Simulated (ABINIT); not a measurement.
**Ge: relaxation of cell and atoms with LDA-PZ**

The system is Ge.

```xyz
4
Lattice="4.0504 0.0000 0.0000 -2.0252 3.5078 0.0000 0.0000 0.0000 10.9934" Properties=species:S:1:pos:R:3 pbc="T T T"
Ge    2.0252    1.1693    4.5606
Ge    0.0000    2.3385   10.0573
Ge    0.0000    0.0000    5.2488
Ge    0.0000    0.0000   10.7455
```

This isn't the form of Ge at room conditions, which is diamond.

| Item | Value |
| --- | --- |
| Program | ABINIT 10.8.3 (patched build) |
| Task | relaxation of cell and atoms |
| Functional | LDA-PZ |
| Potentials or basis | HGH LDA |
| Cutoff | 435 eV |
| k mesh | 6 × 6 × 2 |
| Occupations | fermi-dirac, width 0.05 eV |
| Spin | no spin polarisation |
| Cell freedom (optcell) | 2 |
| Optimiser (ionmov) | 2 |
| Cutoff smearing ecutsm (Ha) | 0.5 |
| Force stop (Ha/bohr) | 2e-05 |

```yaml
Relaxed_volume: 18.63 Å³/atom
Relaxed_cell: a = 3.743 Å, b = 3.743 Å, c = 6.144 Å, α = 90.00°, β = 90.00°, γ = 120.00°
Space_group_after_relaxing_to_0.05_Å: P6_3/mmc (No. 194)
Energy_gained_by_relaxing: 438.6 meV/atom
Ionic_steps: 36
Pressure_after_relaxing: 0.0 GPa
Band_gap_on_the_k_mesh: none (metal or under the smearing width)
```

Step by step:
| step | energy change (eV) | largest force (eV/Å) | pressure (GPa) | volume (Å³) |
| --- | --- | --- | --- | --- |
| 1 | 0.0000 | 0.3417 | -3.12 | 156.19 |
| 2 | -0.0377 | 0.2983 | -2.83 | 154.70 |
| 3 | -0.1577 | 0.0831 | 0.53 | 142.86 |
| 4 | -0.1642 | 0.0037 | -0.28 | 145.06 |
| 5 | -0.1647 | 0.0125 | -0.20 | 144.74 |
| 6 | -0.1668 | 0.0398 | 0.01 | 143.53 |
| 7 | -0.1715 | 0.0824 | 0.30 | 141.16 |
| 8 | -0.1889 | 0.1960 | 0.97 | 133.68 |
| 9 | -0.2845 | 0.7362 | 5.22 | 99.86 |
| 10 | 1.0982 | 0.8139 | 33.39 | 64.27 |
| 11 | -0.3946 | 0.7169 | 3.81 | 99.02 |
| 12 | -0.4669 | 0.7067 | 2.76 | 98.47 |
| 13 | -0.8526 | 0.6841 | -0.35 | 91.45 |
| 14 | 56.2806 | 0.0314 | 376.82 | 42.77 |
| 15 | -0.8814 | 0.6382 | -1.10 | 91.84 |
| 16 | -0.8964 | 0.6157 | -1.41 | 91.87 |
| 17 | -0.9482 | 0.5075 | -2.20 | 91.19 |
| 18 | -0.9703 | 0.4538 | -2.08 | 90.10 |
| 19 | -1.0009 | 0.3656 | -1.01 | 87.00 |
| 20 | -1.0253 | 0.3588 | 0.25 | 84.21 |
| 21 | -1.0734 | 0.4628 | 3.77 | 79.26 |
| 22 | -1.1176 | 0.4903 | 4.30 | 78.22 |
| 23 | 137.1626 | 13.7636 | 1114.57 | 34.55 |
| 24 | -1.2365 | 0.3795 | 2.25 | 80.21 |
| 25 | -1.2774 | 0.2765 | 1.26 | 80.90 |
| 26 | -1.3283 | 0.2348 | -0.91 | 81.92 |
| 27 | -1.5748 | 0.1060 | -6.01 | 82.34 |
| 28 | -1.3825 | 0.3724 | -0.21 | 79.89 |
| 29 | -1.6495 | 0.0691 | -4.78 | 80.45 |
| 30 | -1.6697 | 0.0336 | -4.24 | 79.71 |
| 31 | -1.6962 | 0.0468 | -3.17 | 78.38 |
| 32 | -1.7428 | 0.0145 | 0.33 | 74.51 |
| 33 | -1.7529 | 0.0180 | 0.25 | 74.39 |
| 34 | -1.7545 | 0.0135 | 0.02 | 74.51 |
| 35 | -1.7545 | 0.0014 | -0.01 | 74.54 |
| 36 | -1.7546 | 0.0000 | 0.00 | 74.53 |

Final structure:
```xyz
4
Lattice="3.7427 0.0000 0.0000 -1.8713 3.2413 0.0000 0.0000 0.0000 6.1441" Properties=species:S:1:pos:R:3 pbc="T T T"
Ge    1.8713    1.0804    1.9732
Ge    0.0000    2.1608    5.0452
Ge    0.0000    0.0000    3.5092
Ge    0.0000    0.0000    6.5812
```

It took 9.3 min on 1 thread of Arm Neoverse V1, on a shared host, peak memory 0.08 GiB.

